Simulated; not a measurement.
# LuBe6: from a guess to a relaxed structure, part 3 of 3

The task: take a trial cell of LuBe6 to zero force and stress.

DFT PBE, scalar-relativistic, plane waves, PAW.

**4. Full relaxation**

The end of the coarse run is made exact in the group found at a tolerance of 0.06 Å and reduced to its primitive cell.

input.yaml reads:

```yaml
crystal:
  lattice:
    - [-3.6277587297, 3.6277587297, 3.6277587297]
    - [3.6277587297, -3.6277587297, 3.6277587297]
    - [3.6277587297, 3.6277587297, -3.6277587297]
  atoms:
    - { symbol: Lu, position: [0.0, 0.0, 0.0] }
    - { symbol: Be, position: [0.0, 0.3595270807, 0.3595270807] }
    - { symbol: Be, position: [0.0, 0.6404729193, 0.6404729193] }
    - { symbol: Be, position: [0.3595270807, 0.0, 0.3595270807] }
    - { symbol: Be, position: [0.6404729193, 0.0, 0.6404729193] }
    - { symbol: Be, position: [0.3595270807, 0.3595270807, 0.0] }
    - { symbol: Be, position: [0.6404729193, 0.6404729193, 0.0] }
basis:
  ecutwfc: 420
kpoints:
  mp_grid: { grid: [8, 8, 8] }
hamiltonian:
  xc: pbe
scf:
  occupations: { method: gaussian, width: 0.1 }
output:
  forces: true
  stress: true
  eigenvalues: true
relax:
  adjacent_minimum: "off"
  f_tol: 0.01
  max_steps: 80
  cell: { stress_tol: 0.05 }
```

Command:

```console
dft run input.yaml --threads 1 --pin off --max-ram 2048MiB --backend cpu --events-out ev --progress --plain --runs-dir out
```

Output:

```text
Warning: RAYON_NUM_THREADS=1 ignored (pool sized by the plan → 1); use --threads N
Engine: dft, aarch64-unknown-linux-gnu
Pseudopotentials: kind: paw
Pseudopotential: Lu, paw, valence charge 25, recommended cutoff 420 eV (normal), Lu.paw
Pseudopotential: Be, paw, valence charge 2, recommended cutoff 420 eV (normal), Be.paw
Functional definition: PBE
  parameter kappa = 0.804
  parameter beta = 0.06672455060314922
  exchange = pbe_x(kappa = kappa, mu = beta*pi^2/3)
  correlation = pbe_c(beta = beta)
Crystal: 7 atoms, lattice volume = 190.974 Å³
Basis set: ecut = 420 eV, 3781 PW (Γ), exchange–correlation on 90×90×90 points (8 copies of the dense FFT grid, shifted against one another)
Bands: 26, of which v1, the nominal top of the filled ones, is band 19 counted from 1 (18 counted from 0)
Symmetry: 48 space group operations
Space group: Im-3m (ITA 229), of the structure as read, at distance tolerance 5.8e-5 Å
k-points: 29 of 512
Non-local potential: Lu, projectors of the file, l = 0: 3, l = 1: 2, l = 2: 2, l = 3: 3
Non-local potential: Be, projectors of the file, l = 0: 2, l = 1: 2, l = 2: 1
PAW form: soft (Blöchl's): semilocal exchange-correlation on the pseudo side does not see the compensation charge
PAW one-centre angular grid: Lu, 590 points (default); XC on 64 Gauss nodes
PAW one-centre angular grid: Be, 110 points (default); XC on 64 Gauss nodes
Initial density: superposition of atomic densities (neutral atoms: chi_scale 0, normalization atom), corrected by the library's trained network
Initial wavefunctions: pseudopotential atomic-orbital guess
Functional: x = pbe(κ = 0.804, μ = 0.2195149727645171), c = pbe(β = 0.06672455060314922)
SCF iter   1: F=—  HF=-15273.199904 eV  |F-HF|=—  |Δ(HF+E_count)|=         —  Δρ=1.09e-2  dr2=3.83e-1  ethr=1.77e-3  ⟨swp⟩=8.2  Hψ=4012  notcnv=0
preconditioner: auto → Kerker (q_TF=auto, 2.075 Å⁻¹)  [metal: Δε(μ)=0.009 eV  Ē_g=4.502 eV  σ=0.100 eV  W_gap=0.05  n_scr=18 (ndim 8)  ℏωp=14.5 eV  f_vac=0.000  D(μ)=5.88/eV (n_scr^D=42)]
SCF iter   2: F=—  HF=-15273.138108 eV  |F-HF|=—  |Δ(HF+E_count)|=   6.18e-2  Δρ=5.04e-3  dr2=7.38e-2  ethr=1.04e-3  ⟨swp⟩=1.1  Hψ=989  notcnv=0  defer=1
SCF iter   3: F=—  HF=-15273.122489 eV  |F-HF|=—  |Δ(HF+E_count)|=   1.56e-2  Δρ=1.22e-3  dr2=5.64e-3  ethr=1.99e-4  ⟨swp⟩=1.6  Hψ=757  notcnv=0  defer=1
SCF iter   4: F=—  HF=-15273.122978 eV  |F-HF|=—  |Δ(HF+E_count)|=   4.89e-4  Δρ=8.75e-4  dr2=1.17e-3  ethr=1.52e-5  ⟨swp⟩=2.3  Hψ=1285  notcnv=0  defer=6
SCF iter   5: F=—  HF=-15273.121811 eV  |F-HF|=—  |Δ(HF+E_count)|=   1.17e-3  Δρ=3.46e-4  dr2=2.88e-4  ethr=3.17e-6  ⟨swp⟩=2.7  Hψ=1524  notcnv=0  defer=24
SCF iter   6: F=—  HF=-15273.121973 eV  |F-HF|=—  |Δ(HF+E_count)|=   1.61e-4  Δρ=9.50e-5  dr2=3.02e-5  ethr=7.78e-7  ⟨swp⟩=2.0  Hψ=1310  notcnv=0  defer=32
SCF iter   7: F=—  HF=-15273.121973 eV  |F-HF|=—  |Δ(HF+E_count)|=   2.30e-7  Δρ=2.38e-5  dr2=1.68e-6  ethr=8.17e-8  ⟨swp⟩=2.1  Hψ=1133  notcnv=0  defer=32
SCF iter   8: F=—  HF=-15273.121974 eV  |F-HF|=—  |Δ(HF+E_count)|=   1.26e-6  Δρ=3.57e-6  dr2=3.48e-8  ethr=2.70e-10  ⟨swp⟩=8.6  Hψ=4125  notcnv=0
SCF iter   9: F=-15273.121974 eV  HF=-15273.121974 eV  |F-HF|=1.63e-9  |Δ(HF+E_count)|=   1.04e-8  Δρ=1.70e-6  dr2=1.11e-8  ethr=9.39e-11  ⟨swp⟩=4.9  Hψ=2609  notcnv=0
SCF 1 converged in 9 iterations: F = -15273.121974 eV  dr2 = 1.11e-8
relax step   1: F+E_penalty+E_count = -15273.12197416 eV  Δ(F+E_penalty+E_count) = +0.000e0 eV  max|allowed force component| = 1.569e-2 eV/Å  Δτ_max = 0.0000 Å  P = +0.026 GPa  Ω = 190.974 Å³  (9 SCF iters, dr2 threshold 1.00e-7 eV, accepted)
Crystal: 7 atoms, lattice volume = 191.051 Å³
Initial density: handed on by an earlier stage of this run
Initial wavefunctions: those handed on with the density
iter 1 solved again at ethr=1.90e-7 eV; its pass at ethr=3.10e-3 eV (dr2=7.03e-5 eV) is discarded
SCF iter   1: F=—  HF=-15273.122026 eV  |F-HF|=—  |Δ(HF+E_count)|=         —  Δρ=1.10e-4  dr2=7.05e-5  ethr=1.90e-7  ⟨swp⟩=2.4  Hψ=3674  notcnv=0
preconditioner: auto → Kerker (q_TF=auto, 2.075 Å⁻¹)  [metal: Δε(μ)=0.028 eV  Ē_g=4.498 eV  σ=0.100 eV  W_gap=0.16  n_scr=18 (ndim 8)  ℏωp=14.5 eV  f_vac=0.000  D(μ)=7.14/eV (n_scr^D=54)]
SCF iter   2: F=—  HF=-15273.121965 eV  |F-HF|=—  |Δ(HF+E_count)|=   6.07e-5  Δρ=4.68e-5  dr2=1.22e-5  ethr=1.90e-7  ⟨swp⟩=1.2  Hψ=761  notcnv=0
SCF iter   3: F=—  HF=-15273.122020 eV  |F-HF|=—  |Δ(HF+E_count)|=   5.50e-5  Δρ=1.17e-5  dr2=3.24e-7  ethr=3.29e-8  ⟨swp⟩=2.0  Hψ=869  notcnv=0
SCF iter   4: F=—  HF=-15273.122020 eV  |F-HF|=—  |Δ(HF+E_count)|=   1.04e-7  Δρ=8.80e-6  dr2=1.41e-7  ethr=8.76e-10  ⟨swp⟩=2.9  Hψ=1400  notcnv=0
SCF iter   5: F=—  HF=-15273.122020 eV  |F-HF|=—  |Δ(HF+E_count)|=   1.85e-7  Δρ=2.31e-6  dr2=1.31e-8  ethr=4.16e-11  ⟨swp⟩=3.5  Hψ=3427  notcnv=0
SCF iter   6: F=-15273.122020 eV  HF=-15273.122020 eV  |F-HF|=2.02e-9  |Δ(HF+E_count)|=   1.61e-9  Δρ=7.62e-7  dr2=1.99e-9  ethr=3.54e-11  ⟨swp⟩=4.7  Hψ=2568  notcnv=0
SCF 2 converged in 6 iterations: F = -15273.122020 eV  dr2 = 1.99e-9
relax step   2: F+E_penalty+E_count = -15273.12202006 eV  Δ(F+E_penalty+E_count) = -4.590e-5 eV  max|allowed force component| = 4.274e-4 eV/Å  Δτ_max = 0.0009 Å  P = +0.015 GPa  Ω = 191.051 Å³  energy of the carried Pulay correction = -6.893e-6 eV  (6 SCF iters, dr2 threshold 1.54e-8 eV, accepted)
Initial wavefunctions: pseudopotential atomic-orbital guess (no wavefunctions were taken with the density)
iter 1 solved again at ethr=6.19e-6 eV; its pass at ethr=3.10e-3 eV (dr2=2.29e-3 eV) is discarded
SCF iter   1: F=—  HF=-15273.122004 eV  |F-HF|=—  |Δ(HF+E_count)|=         —  Δρ=1.33e-5  dr2=9.68e-8  ethr=6.19e-6  ⟨swp⟩=2.1  Hψ=5408  notcnv=0
eigensolver tolerance schedule: the retry pair's looser diagonalisation over-reported the residual by 23653.43 of it (diagonalisation noise at an unbounded share of the residual, at the tolerance the schedule requests for it); recorded, not acted on — ethr = c·dr2/N_el stays at c = 1.0e-1
preconditioner: auto → Kerker (q_TF=auto, 2.075 Å⁻¹)  [metal: Δε(μ)=0.028 eV  Ē_g=4.496 eV  σ=0.100 eV  W_gap=0.16  n_scr=18 (ndim 8)  ℏωp=14.5 eV  f_vac=0.000  D(μ)=7.14/eV (n_scr^D=54)]
SCF iter   2: F=—  HF=-15273.122025 eV  |F-HF|=—  |Δ(HF+E_count)|=   2.14e-5  Δρ=7.34e-6  dr2=3.86e-8  ethr=2.62e-10  ⟨swp⟩=3.2  Hψ=1886  notcnv=0
SCF iter   3: F=—  HF=-15273.122026 eV  |F-HF|=—  |Δ(HF+E_count)|=   4.23e-7  Δρ=4.84e-6  dr2=8.32e-9  ethr=1.04e-10  ⟨swp⟩=2.0  Hψ=1072  notcnv=0
SCF iter   4: F=—  HF=-15273.122026 eV  |F-HF|=—  |Δ(HF+E_count)|=   3.40e-7  Δρ=3.82e-6  dr2=5.73e-9  ethr=2.25e-11  ⟨swp⟩=1.0  Hψ=754  notcnv=0
SCF iter   5: F=—  HF=-15273.122027 eV  |F-HF|=—  |Δ(HF+E_count)|=   5.21e-7  Δρ=5.24e-7  dr2=3.71e-10  ethr=1.55e-11  ⟨swp⟩=2.1  Hψ=1282  notcnv=0
SCF iter   6: F=—  HF=-15273.122027 eV  |F-HF|=—  |Δ(HF+E_count)|=  6.64e-10  Δρ=4.72e-7  dr2=3.02e-10  ethr=1.00e-12  ⟨swp⟩=2.0  Hψ=812  notcnv=0
SCF iter   7: F=—  HF=-15273.122027 eV  |F-HF|=—  |Δ(HF+E_count)|=  4.55e-11  Δρ=2.74e-7  dr2=1.05e-10  ethr=1.00e-12  ⟨swp⟩=1.0  Hψ=754  notcnv=0
SCF iter   8: F=-15273.122027 eV  HF=-15273.122027 eV  |F-HF|=3.27e-11  |Δ(HF+E_count)|=  1.82e-11  Δρ=1.88e-7  dr2=4.89e-11  ethr=1.00e-12  ⟨swp⟩=4.0  Hψ=2152  notcnv=0
SCF 3 converged in 8 iterations: F = -15273.122027 eV  dr2 = 4.89e-11
relax step   3: F+E_penalty+E_count = -15273.12202670 eV  Δ(F+E_penalty+E_count) = -6.637e-6 eV  max|allowed force component| = 4.372e-4 eV/Å  Δτ_max = 0.0000 Å  P = +0.015 GPa  Ω = 191.051 Å³  stress off target by 1.47e-2 GPa  SCF on the basis re-selected at this cell (its energy is not comparable with the rows above)  (8 SCF iters)
basis re-selected at this cell: Δ(F+E_penalty+E_count) = -6.637e-6 eV, ΔP = +0.000 GPa vs the last step (what re-selecting the basis moved, of the pressure what is left beyond the Pulay correction that the steps carried, after the strain that the cell walked since its last selection, with what the two solves' SCF thresholds leave and, on support functions, any second-order correction that the steps lacked; it is no measure of the basis error at this ecutwfc). This SCF's stress stands 1.47e-2 GPa from its target on what of the cell is left free (relax.cell.stress_tol is 5.00e-2 GPa) and its largest allowed force component is 4.37e-4 eV/Å (relax.f_tol is 1.00e-2 eV/Å): within both
SCF converged after 8 iterations
Free energy (F): -15273.122027 eV
Harris-Foulkes:  -15273.122027 eV  (|F-HF|=3.27e-11)
Internal energy: -15273.086320 eV  (E = F + TS)
E sigma→0 (E₀):  -15273.104173 eV
Entropy (-TS):   -0.035707 eV (-5.101 meV/atom)
Fermi energy:    1.812344 eV
--- Per-component energies (eV) ---
  E_band       = -299.209771
  E_kinetic    = 502.310266
  E_local      = -10055.639971  (includes V_loc(G=0)·N_el)
  E_nonlocal   = 613.817322
  E_hartree    = 4327.073393
  E_xc         = -315.454183
  E_vxc        = -355.053307  (∫ρ·V_xc dr)
  E_paw        = -7732.881998  (= ΣΔE_a)
  E_vpaw       = 341.209541  (= ΣTr[D̂ρ^β])
  E_aug_tail   = 0.000034  (compensation charges beyond the density's cutoff)
  E_ewald      = -2612.311182
  E_smearing   = -0.035707  (= −TS)
  E_closure    = 0.000000  (closes the sum)
  Σ components = -15273.122027   (vs F -15273.122027, Δ=0.00e0)
--- Forces (eV/Å), atoms counted from 1 ---
  atom   1  Lu     0.00000000    -0.00000000     0.00000000
  atom   2  Be     0.00043724    -0.00000000    -0.00000000
  atom   3  Be    -0.00043724     0.00000000     0.00000000
  atom   4  Be     0.00000000     0.00043724     0.00000000
  atom   5  Be    -0.00000000    -0.00043724    -0.00000000
  atom   6  Be     0.00000000     0.00000000     0.00043724
  atom   7  Be    -0.00000000    -0.00000000    -0.00043724
  max |Σ_I F_I| component: 7.25e-18 eV/Å
--- Stress (GPa, compression-positive) ---
        0.014690      -0.000000       0.000000
       -0.000000       0.014690       0.000000
       -0.000000       0.000000       0.014690
  P = ⅓ Tr σ = 0.0147 GPa (0.147 kbar)
--- Band table (eV; the first three rows and the last of 29) ---
  k-point 0: bands = ["-53.9771", "-24.7195", "-24.7195", "-24.7195", "-3.4590", "-2.8230", "-2.8230", "-2.8230", "-2.8179", "-2.8161", "-2.8161", "-2.8161", "-0.4882", "-0.4882", "0.2578", "1.5147", "1.5147", "1.5147", "1.9302", "1.9302", "2.1270", "2.1270", "2.1270", "2.2960", "2.2960", "2.2960"]
  k-point 1: bands = ["-53.9771", "-24.7195", "-24.7195", "-24.7195", "-3.3817", "-2.8231", "-2.8230", "-2.8229", "-2.8180", "-2.8160", "-2.8160", "-2.8159", "-0.6232", "-0.5198", "0.0102", "1.3766", "1.3993", "1.5083", "1.6699", "1.8841", "2.0448", "2.0960", "2.2656", "2.4728", "2.8855", "2.9883"]
  k-point 2: bands = ["-53.9771", "-24.7195", "-24.7195", "-24.7195", "-3.1530", "-2.8234", "-2.8229", "-2.8223", "-2.8181", "-2.8158", "-2.8155", "-2.8154", "-1.0450", "-0.5890", "-0.3791", "1.1868", "1.2151", "1.2829", "1.4878", "1.9048", "2.3289", "2.3428", "2.6719", "2.8126", "3.6556", "3.8542"]
  k-point 28: bands = ["-53.9771", "-24.7196", "-24.7196", "-24.7196", "-2.8227", "-2.8227", "-2.8227", "-2.8187", "-2.8145", "-2.8145", "-2.8145", "-1.7518", "-1.7518", "-1.7282", "0.0378", "0.0378", "0.0378", "0.9877", "1.9860", "1.9860", "3.0783", "3.0783", "3.0783", "3.5500", "3.5500", "3.5500"]
--- Relaxed structure (2 steps of the walk, 2 accepted, 1 SCFs on fresh bases) ---
  F+E_penalty+E_count = -15273.12202670 eV   max|allowed force component| = 4.372e-4 eV/Å   (the final SCF, on the basis selected at the relaxed cell)
  cell:  # Å, volume = 191.0511 Å³
    - [-3.6282440851164286, 3.6282440851164286, 3.6282440851164286]
    - [3.6282440851164286, -3.6282440851164286, 3.6282440851164286]
    - [3.6282440851164286, 3.6282440851164286, -3.6282440851164286]
  atoms:
    - { symbol: Lu, position: [1.0673671830264924e-20, 8.690114563718914e-35, 1.0673671830265012e-20] }
    - { symbol: Be, position: [1.0673671830264923e-20, 0.3593969214310722, 0.3593969214310722] }
    - { symbol: Be, position: [1.0673671830264831e-20, 0.640603078568928, 0.640603078568928] }
    - { symbol: Be, position: [0.3593969214310722, -1.8231096298038026e-35, 0.3593969214310722] }
    - { symbol: Be, position: [0.640603078568928, 1.8173370050138814e-35, 0.640603078568928] }
    - { symbol: Be, position: [0.3593969214310722, 0.3593969214310722, 1.067367183026494e-20] }
    - { symbol: Be, position: [0.640603078568928, 0.640603078568928, 1.0673671830264965e-20] }
```

Wall time 33 s (1 thread of Arm Neoverse V1, shared host); peak memory 0.48 GiB.

Relaxation path:

```
step  E - E(step 1) (eV/cell)  largest force component (eV/Å)  pressure (GPa)  volume (Å³)
   1                   0.0000                          0.0157            0.03       190.97
   2                   0.0000                          0.0004            0.01       191.05
   3                  -0.0001                          0.0004            0.01       191.05
```

Step 1 is the start. Step 3 repeats the geometry before it on a plane-wave basis chosen anew for that cell, so its energy need not be comparable with the rows above.

Lengths and angles in the start's conventional setting:

|  | before | after | change |
| --- | --- | --- | --- |
| a (Å) | 7.256 | 7.256 | 0.0 % |
| b (Å) | 7.256 | 7.256 | 0.0 % |
| c (Å) | 7.256 | 7.256 | 0.0 % |
| volume (Å³/atom) | 27.28 | 27.29 | 0.0 % |
| shortest distance (Å) | 2.038 | 2.041 | +0.1 % |
| space group (0.01 Å) | Im-3m | Im-3m | same |

The run keeps the 48 symmetry operations of the start, so it could not have lowered the symmetry.

**5. Outcome**

The summary covers parts 1 to 3. Changes of volume or cell count from the first structure of part 1.

| quantity | value |
| --- | --- |
| symmetry at the end (tolerance 0.05 Å) | space group Im-3m (No. 229) |
| conventional cell | a = 7.256 Å, b = 7.256 Å, c = 7.256 Å, α = 90.00°, β = 90.00°, γ = 90.00° |
| volume | 27.29 Å³/atom |
| energy over the elements | +2.27 eV/atom |
| gap on the mesh | none (metal) |

The space group Im-3m (No. 229) is kept, and the volume per atom grows by 113.8 % from the first guess. With a positive formation energy it can't be a ground state. No finished test with a distortion of lower symmetry is shown, so the end may be a saddle point. Spin-orbit coupling is left out for Lu.
